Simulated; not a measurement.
The system is MoPd.

```xyz
2
Lattice="1.3877 0.8012 4.6448 -1.3877 0.8012 4.6448 0.0000 -1.6023 4.6448" Properties=species:S:1:pos:R:3 pbc="T T T"
Pd    0.0000    0.0000    6.9672
Mo    0.0000    0.0000    0.0000
```

The cell comes from a database or a generator and needn't be the stable form of this composition.

```yaml
Program: an electronic-structure code
Task: single point
Functional: PBEsol
Potentials_or_basis: built-in PAW
Cutoff: "420 eV (not typed: the program's choice for these potentials)"
k_mesh: 11 × 11 × 11
Occupations: fermi-dirac, width 0.05 eV
Spin: no spin polarisation
```

On this cell: pressure -9.9 GPa; largest force under 0.003 eV/Å; band gap on the k mesh none (metal or under the smearing width).

The same run follows on a disturbed copy (atoms moved at random, drawn with an rms of 0.05 Å):

```xyz
2
Lattice="1.3877 0.8012 4.6448 -1.3877 0.8012 4.6448 0.0000 -1.6023 4.6448" Properties=species:S:1:pos:R:3 pbc="T T T"
Pd   -0.0636   -0.0094    6.9432
Mo   -0.0742    0.0296    0.0153
```

Q: What does the disturbed cell give?

A: The energy (extrapolated to zero smearing) moves by +2.7 meV/atom; pressure -9.7 GPa; largest force 0.230 eV/Å; band gap on the k mesh none (metal or under the smearing width).

Forces in eV/Å, atoms in the order of the input:
```
Pd  -0.014  0.054  0.223
Mo   0.014 -0.054 -0.223
```

Stress tensor (GPa, compression positive):
```
-9.78  0.02 -0.02
 0.02 -9.58  0.17
-0.02  0.17 -9.85
```

Caveats: the PAW data sets come from PBE, with cores solved anew for the run's functional, which leaves a small shift of forces and pressure.

Cost: of two timed runs behind this (PBEsol single point; inputs of 2 atoms), the shorter took 2.7 s of wall time and the longer 18 s, on one thread of Intel Xeon at 2.3 GHz. Launch command: `dft run input.yaml --threads 1 --pin off --max-ram 3584MiB --backend cpu --events-out ev --progress --plain --runs-dir out`. The hosts were shared, and the program was a development build.
